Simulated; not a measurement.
# Rh: biaxial against axial strain, part 3 of 3

Aim: for Rh, strain the cell in the xy plane and along z independently.

DFT PBEsol, scalar-relativistic, plane waves, PAW.

## Step 19: At p = 0.015, q = -0.030

Contents of input.yaml:

```yaml
crystal:
  lattice:
    - [0.0, 1.93007325, 1.8445035]
    - [1.93007325, 0.0, 1.8445035]
    - [1.93007325, 1.93007325, 0.0]
  atoms:
    - { symbol: Rh, position: [0.0, 0.0, 0.0] }
basis:
  ecutwfc: 420
kpoints:
  mp_grid: { grid: [22, 22, 22] }
hamiltonian:
  xc: pbesol
scf:
  occupations: { method: gaussian, width: 0.15 }
output:
  forces: true
  stress: true
  eigenvalues: true
```

Run with:

```bash
$ dft run input.yaml --threads 1 --pin off --max-ram 2560MiB --backend cpu --events-out ev --progress --plain --runs-dir out
```

The log of the run, cut to the lines that bear on the results:

```text
[...]
SCF converged after 6 iterations
Free energy (F): -6338.735419 eV
[...]
E sigma→0 (E₀):  -6338.727948 eV
Entropy (-TS):   -0.014943 eV (-14.943 meV/atom)
Fermi energy:    22.250332 eV
[...]
--- Forces (eV/Å), atoms counted from 1 ---
  atom   1  Rh    -0.00000000     0.00000000    -0.00000000
[...]
--- Stress (GPa, compression-positive) ---
       -8.150729       0.000000       0.000000
        0.000000      -8.150729       0.000000
        0.000000       0.000000       2.558534
  P = ⅓ Tr σ = -4.5810 GPa (-45.810 kbar)
--- Band table (eV; the first three rows and the last of 834) ---
  k-point 0: bands = ["-56.5588", "-24.0533", "-24.0533", "-24.0277", "14.1982", "19.0097", "19.0097", "19.4822", "20.9682", "21.5438", "38.0239", "42.8582", "42.8582"]
[...]
```

Run time: 19 s. Hardware: 1 thread of Intel Xeon at 2.50GHz (Skylake/Cascade Lake), shared host; peak memory 0.44 GiB.

## Step 20: At p = 0.015, q = 0.000

input.yaml, as its differences from that of step 19:

```diff
@@ -2,4 +2,4 @@
   lattice:
-    - [0.0, 1.93007325, 1.8445035]
-    - [1.93007325, 0.0, 1.8445035]
+    - [0.0, 1.93007325, 1.90155]
+    - [1.93007325, 0.0, 1.90155]
     - [1.93007325, 1.93007325, 0.0]
```

Run with:

```bash
$ dft run input.yaml --threads 1 --pin off --max-ram 2560MiB --backend cpu --events-out ev --progress --plain --runs-dir out
```

The log of the run, cut to the lines that bear on the results:

```text
[...]
SCF converged after 6 iterations
Free energy (F): -6338.724745 eV
[...]
E sigma→0 (E₀):  -6338.716894 eV
Entropy (-TS):   -0.015702 eV (-15.702 meV/atom)
Fermi energy:    21.389168 eV
[...]
--- Forces (eV/Å), atoms counted from 1 ---
  atom   1  Rh     0.00000000     0.00000000    -0.00000000
[...]
--- Stress (GPa, compression-positive) ---
      -13.548307       0.000000       0.000000
        0.000000     -13.548307       0.000000
        0.000000       0.000000     -10.212671
  P = ⅓ Tr σ = -12.4364 GPa (-124.364 kbar)
--- Band table (eV; the first three rows and the last of 834) ---
  k-point 0: bands = ["-57.3355", "-24.8619", "-24.8619", "-24.8539", "13.5583", "18.3843", "18.3843", "18.5372", "20.3550", "20.5400", "37.1561", "42.1750", "42.1750"]
[...]
```

Run time: 26 s. Hardware: 1 thread of Intel Xeon at 2.50GHz (Skylake/Cascade Lake), shared host; peak memory 0.45 GiB.

## Step 21: Point p = 0.015, q = 0.030

input.yaml, as its differences from that of step 20:

```diff
@@ -2,4 +2,4 @@
   lattice:
-    - [0.0, 1.93007325, 1.90155]
-    - [1.93007325, 0.0, 1.90155]
+    - [0.0, 1.93007325, 1.9585965]
+    - [1.93007325, 0.0, 1.9585965]
     - [1.93007325, 1.93007325, 0.0]
```

Run with:

```bash
$ dft run input.yaml --threads 1 --pin off --max-ram 2560MiB --backend cpu --events-out ev --progress --plain --runs-dir out
```

The log of the run, cut to the lines that bear on the results:

```text
[...]
SCF converged after 6 iterations
Free energy (F): -6338.683236 eV
[...]
E sigma→0 (E₀):  -6338.674985 eV
Entropy (-TS):   -0.016501 eV (-16.501 meV/atom)
Fermi energy:    20.575905 eV
[...]
--- Forces (eV/Å), atoms counted from 1 ---
  atom   1  Rh     0.00000000     0.00000000     0.00000000
[...]
--- Stress (GPa, compression-positive) ---
      -17.640791       0.000000       0.000000
        0.000000     -17.640791       0.000000
        0.000000       0.000000     -20.716475
  P = ⅓ Tr σ = -18.6660 GPa (-186.660 kbar)
--- Band table (eV; the first three rows and the last of 834) ---
  k-point 0: bands = ["-58.0645", "-25.6261", "-25.6187", "-25.6187", "12.9604", "17.6564", "17.8048", "17.8048", "19.5869", "19.7647", "36.3609", "41.1036", "41.5050"]
[...]
```

Run time: 18 s. Hardware: 1 thread of Intel Xeon at 2.50GHz (Skylake/Cascade Lake), shared host; peak memory 0.45 GiB.

## Step 22: At p = 0.030, q = -0.015

input.yaml, as its differences from that of step 21:

```diff
@@ -2,5 +2,5 @@
   lattice:
-    - [0.0, 1.93007325, 1.9585965]
-    - [1.93007325, 0.0, 1.9585965]
-    - [1.93007325, 1.93007325, 0.0]
+    - [0.0, 1.9585965, 1.87302675]
+    - [1.9585965, 0.0, 1.87302675]
+    - [1.9585965, 1.9585965, 0.0]
   atoms:
```

Run with:

```bash
$ dft run input.yaml --threads 1 --pin off --max-ram 2560MiB --backend cpu --events-out ev --progress --plain --runs-dir out
```

The log of the run, cut to the lines that bear on the results:

```text
[...]
SCF converged after 6 iterations
Free energy (F): -6338.695785 eV
[...]
E sigma→0 (E₀):  -6338.687718 eV
Entropy (-TS):   -0.016133 eV (-16.133 meV/atom)
Fermi energy:    20.992090 eV
[...]
--- Forces (eV/Å), atoms counted from 1 ---
  atom   1  Rh    -0.00000000     0.00000000    -0.00000000
[...]
--- Stress (GPa, compression-positive) ---
      -18.420879       0.000000      -0.000000
        0.000000     -18.420879      -0.000000
       -0.000000      -0.000000      -9.133620
  P = ⅓ Tr σ = -15.3251 GPa (-153.251 kbar)
--- Band table (eV; the first three rows and the last of 834) ---
  k-point 0: bands = ["-57.6856", "-25.2331", "-25.2331", "-25.2096", "13.2684", "17.9701", "17.9701", "18.4086", "19.7987", "20.3285", "36.8017", "41.4400", "41.4400"]
[...]
```

Wall time 19 s (1 thread of Intel Xeon at 2.50GHz (Skylake/Cascade Lake), shared host); peak memory 0.44 GiB.

## Step 23: At p = 0.030, q = 0.015

input.yaml, as its differences from that of step 22:

```diff
@@ -2,4 +2,4 @@
   lattice:
-    - [0.0, 1.9585965, 1.87302675]
-    - [1.9585965, 0.0, 1.87302675]
+    - [0.0, 1.9585965, 1.93007325]
+    - [1.9585965, 0.0, 1.93007325]
     - [1.9585965, 1.9585965, 0.0]
```

Run with:

```bash
$ dft run input.yaml --threads 1 --pin off --max-ram 2560MiB --backend cpu --events-out ev --progress --plain --runs-dir out
```

The log of the run, cut to the lines that bear on the results:

```text
[...]
SCF converged after 6 iterations
Free energy (F): -6338.656269 eV
[...]
E sigma→0 (E₀):  -6338.647808 eV
Entropy (-TS):   -0.016922 eV (-16.922 meV/atom)
Fermi energy:    20.181254 eV
[...]
--- Forces (eV/Å), atoms counted from 1 ---
  atom   1  Rh     0.00000000     0.00000000    -0.00000000
[...]
--- Stress (GPa, compression-positive) ---
      -22.342924       0.000000       0.000000
        0.000000     -22.342924       0.000000
        0.000000       0.000000     -19.461577
  P = ⅓ Tr σ = -21.3825 GPa (-213.825 kbar)
--- Band table (eV; the first three rows and the last of 834) ---
  k-point 0: bands = ["-58.4186", "-25.9928", "-25.9928", "-25.9855", "12.6716", "17.3775", "17.3775", "17.5195", "19.2160", "19.3862", "35.9721", "40.7734", "40.7734"]
[...]
```

It took 18 s on 1 thread of Intel Xeon at 2.50GHz (Skylake/Cascade Lake), shared host; peak memory 0.45 GiB.

## Step 24: p = -0.015, q = -0.015

input.yaml, as its differences from that of step 23:

```diff
@@ -2,5 +2,5 @@
   lattice:
-    - [0.0, 1.9585965, 1.93007325]
-    - [1.9585965, 0.0, 1.93007325]
-    - [1.9585965, 1.9585965, 0.0]
+    - [0.0, 1.87302675, 1.87302675]
+    - [1.87302675, 0.0, 1.87302675]
+    - [1.87302675, 1.87302675, 0.0]
   atoms:
```

Run with:

```bash
$ dft run input.yaml --threads 1 --pin off --max-ram 2560MiB --backend cpu --events-out ev --progress --plain --runs-dir out
```

The log of the run, cut to the lines that bear on the results:

```text
Warning: RAYON_NUM_THREADS=1 ignored (pool sized by the plan → 1); use --threads N
[...]
[... 3 set-up lines as earlier in the session ...]
[...]
Crystal: 1 atoms, lattice volume = 13.142 Å³
Basis set: ecut = 420 eV, 259 PW (Γ), exchange–correlation on 36×36×36 points (8 copies of the dense FFT grid, shifted against one another)
[...]
--- Forces (eV/Å), atoms counted from 1 ---
  atom   1  Rh     0.00000000     0.00000000     0.00000000
[...]
--- Stress (GPa, compression-positive) ---
        8.654956       0.000000       0.000000
       -0.000000       8.654956      -0.000000
       -0.000000       0.000000       8.654956
  P = ⅓ Tr σ = 8.6550 GPa (86.550 kbar)
--- Band table (eV; the first three rows and the last of 328) ---
  k-point 0: bands = ["-55.3878", "-22.8122", "-22.8122", "-22.8122", "15.1796", "20.2474", "20.2474", "20.2474", "22.5148", "22.5148", "39.2438", "44.8105", "44.8105"]
[...]
```

Wall time 9.1 s (1 thread of Intel Xeon at 2.50GHz (Skylake/Cascade Lake), shared host); peak memory 0.36 GiB.

## Step 25: Point p = -0.015, q = 0.015

input.yaml, as its differences from that of step 24:

```diff
@@ -2,4 +2,4 @@
   lattice:
-    - [0.0, 1.87302675, 1.87302675]
-    - [1.87302675, 0.0, 1.87302675]
+    - [0.0, 1.87302675, 1.93007325]
+    - [1.87302675, 0.0, 1.93007325]
     - [1.87302675, 1.87302675, 0.0]
```

Run with:

```bash
$ dft run input.yaml --threads 1 --pin off --max-ram 2560MiB --backend cpu --events-out ev --progress --plain --runs-dir out
```

The log of the run, cut to the lines that bear on the results:

```text
Warning: RAYON_NUM_THREADS=1 ignored (pool sized by the plan → 1); use --threads N
[...]
[... 3 set-up lines as earlier in the session ...]
[...]
Crystal: 1 atoms, lattice volume = 13.542 Å³
Basis set: ecut = 420 eV, 267 PW (Γ), exchange–correlation on 36×36×36 points (8 copies of the dense FFT grid, shifted against one another)
[...]
--- Forces (eV/Å), atoms counted from 1 ---
  atom   1  Rh     0.00000000     0.00000000    -0.00000000
[...]
--- Stress (GPa, compression-positive) ---
        2.011514       0.000000       0.000000
        0.000000       2.011514      -0.000000
        0.000000       0.000000      -5.904958
  P = ⅓ Tr σ = -0.6273 GPa (-6.273 kbar)
--- Band table (eV; the first three rows and the last of 834) ---
  k-point 0: bands = ["-56.1809", "-23.6592", "-23.6418", "-23.6418", "14.5142", "19.2874", "19.6267", "19.6267", "21.4602", "21.8725", "38.4115", "43.2002", "44.1129"]
[...]
```

It took 16 s on 1 thread of Intel Xeon at 2.50GHz (Skylake/Cascade Lake), shared host; peak memory 0.44 GiB.

## Step 26: p = 0.015, q = -0.015

input.yaml, as its differences from that of step 25:

```diff
@@ -2,5 +2,5 @@
   lattice:
-    - [0.0, 1.87302675, 1.93007325]
-    - [1.87302675, 0.0, 1.93007325]
-    - [1.87302675, 1.87302675, 0.0]
+    - [0.0, 1.93007325, 1.87302675]
+    - [1.93007325, 0.0, 1.87302675]
+    - [1.93007325, 1.93007325, 0.0]
   atoms:
```

Run with:

```bash
$ dft run input.yaml --threads 1 --pin off --max-ram 2560MiB --backend cpu --events-out ev --progress --plain --runs-dir out
```

The log of the run, cut to the lines that bear on the results:

```text
[...]
SCF converged after 6 iterations
Free energy (F): -6338.734314 eV
[...]
E sigma→0 (E₀):  -6338.726655 eV
Entropy (-TS):   -0.015318 eV (-15.318 meV/atom)
Fermi energy:    21.813685 eV
[...]
--- Forces (eV/Å), atoms counted from 1 ---
  atom   1  Rh     0.00000000     0.00000000    -0.00000000
[...]
--- Stress (GPa, compression-positive) ---
      -11.034060       0.000000       0.000000
        0.000000     -11.034060       0.000000
        0.000000       0.000000      -4.121340
  P = ⅓ Tr σ = -8.7298 GPa (-87.298 kbar)
--- Band table (eV; the first three rows and the last of 834) ---
  k-point 0: bands = ["-56.9533", "-24.4643", "-24.4643", "-24.4478", "13.8727", "18.6909", "18.6909", "19.0013", "20.6587", "21.0356", "37.5804", "42.5148", "42.5148"]
[...]
```

It took 17 s on 1 thread of Intel Xeon at 2.50GHz (Skylake/Cascade Lake), shared host; peak memory 0.44 GiB.

## Step 27: At p = 0.015, q = 0.015

input.yaml, as its differences from that of step 26:

```diff
@@ -2,4 +2,4 @@
   lattice:
-    - [0.0, 1.93007325, 1.87302675]
-    - [1.93007325, 0.0, 1.87302675]
+    - [0.0, 1.93007325, 1.93007325]
+    - [1.93007325, 0.0, 1.93007325]
     - [1.93007325, 1.93007325, 0.0]
```

Run with:

```bash
$ dft run input.yaml --threads 1 --pin off --max-ram 2560MiB --backend cpu --events-out ev --progress --plain --runs-dir out
```

The log of the run, cut to the lines that bear on the results:

```text
[...]
SCF converged after 6 iterations
Free energy (F): -6338.707473 eV
[...]
E sigma→0 (E₀):  -6338.699426 eV
Entropy (-TS):   -0.016094 eV (-16.094 meV/atom)
Fermi energy:    20.976646 eV
[...]
--- Forces (eV/Å), atoms counted from 1 ---
  atom   1  Rh    -0.00000000     0.00000000    -0.00000000
[...]
--- Stress (GPa, compression-positive) ---
      -15.737231       0.000000       0.000000
        0.000000     -15.737231      -0.000000
        0.000000      -0.000000     -15.737231
  P = ⅓ Tr σ = -15.7372 GPa (-157.372 kbar)
--- Band table (eV; the first three rows and the last of 328) ---
  k-point 0: bands = ["-57.7058", "-25.2465", "-25.2465", "-25.2465", "13.2543", "18.0892", "18.0892", "18.0892", "20.0570", "20.0570", "36.7500", "41.8385", "41.8385"]
[...]
```

Wall time 6.3 s (1 thread of Intel Xeon at 2.50GHz (Skylake/Cascade Lake), shared host); peak memory 0.36 GiB.

## Step 28: All points together

Energy above the undisturbed cell in meV/atom; points alike by symmetry are filled in, and a dash was not computed:

```
 p \ q  -0.030  -0.015  0.000  0.015  0.030
-0.030    68.3    42.5   27.5   22.3   26.0
-0.015    21.6     5.6   -0.3    2.8   14.1
 0.000     4.8    -2.2    0.0   10.6   28.7
 0.015    13.9    15.0   24.5   41.8   66.0
 0.030    45.0    53.5   69.7   93.0  122.7
```

Pressure in GPa:

```csv
p \ q,-0.030,-0.015,0.000,0.015,0.030
-0.030,26.1,19.9,14.3,9.3,4.7
-0.015,14.1,8.7,3.8,-0.6,-4.6
0.000,3.9,-0.8,-5.1,-8.9,-12.3
0.015,-4.6,-8.7,-12.4,-15.7,-18.7
0.030,-11.7,-15.3,-18.5,-21.4,-23.9
```

## Step 29: Summary of results

What follows sums up all 3 parts.

| quantity | value |
| --- | --- |
| highest point | 122.7 meV/atom at (p, q) = (0.030, 0.030) |
| lowest point away from the origin | -2.2 meV/atom at (0.000, -0.015) |

What this shows: Of the points run, the lowest is (0.000, -0.015), 2.2 meV/atom below the undisturbed cell, which was taken as given and not relaxed at this level. At |p| = |q| = 0.030, points where p and q have the same sign cost 95.5 meV/atom on average, those of opposite sign 35.5: stretching in the plane is cheaper with a contraction along z.
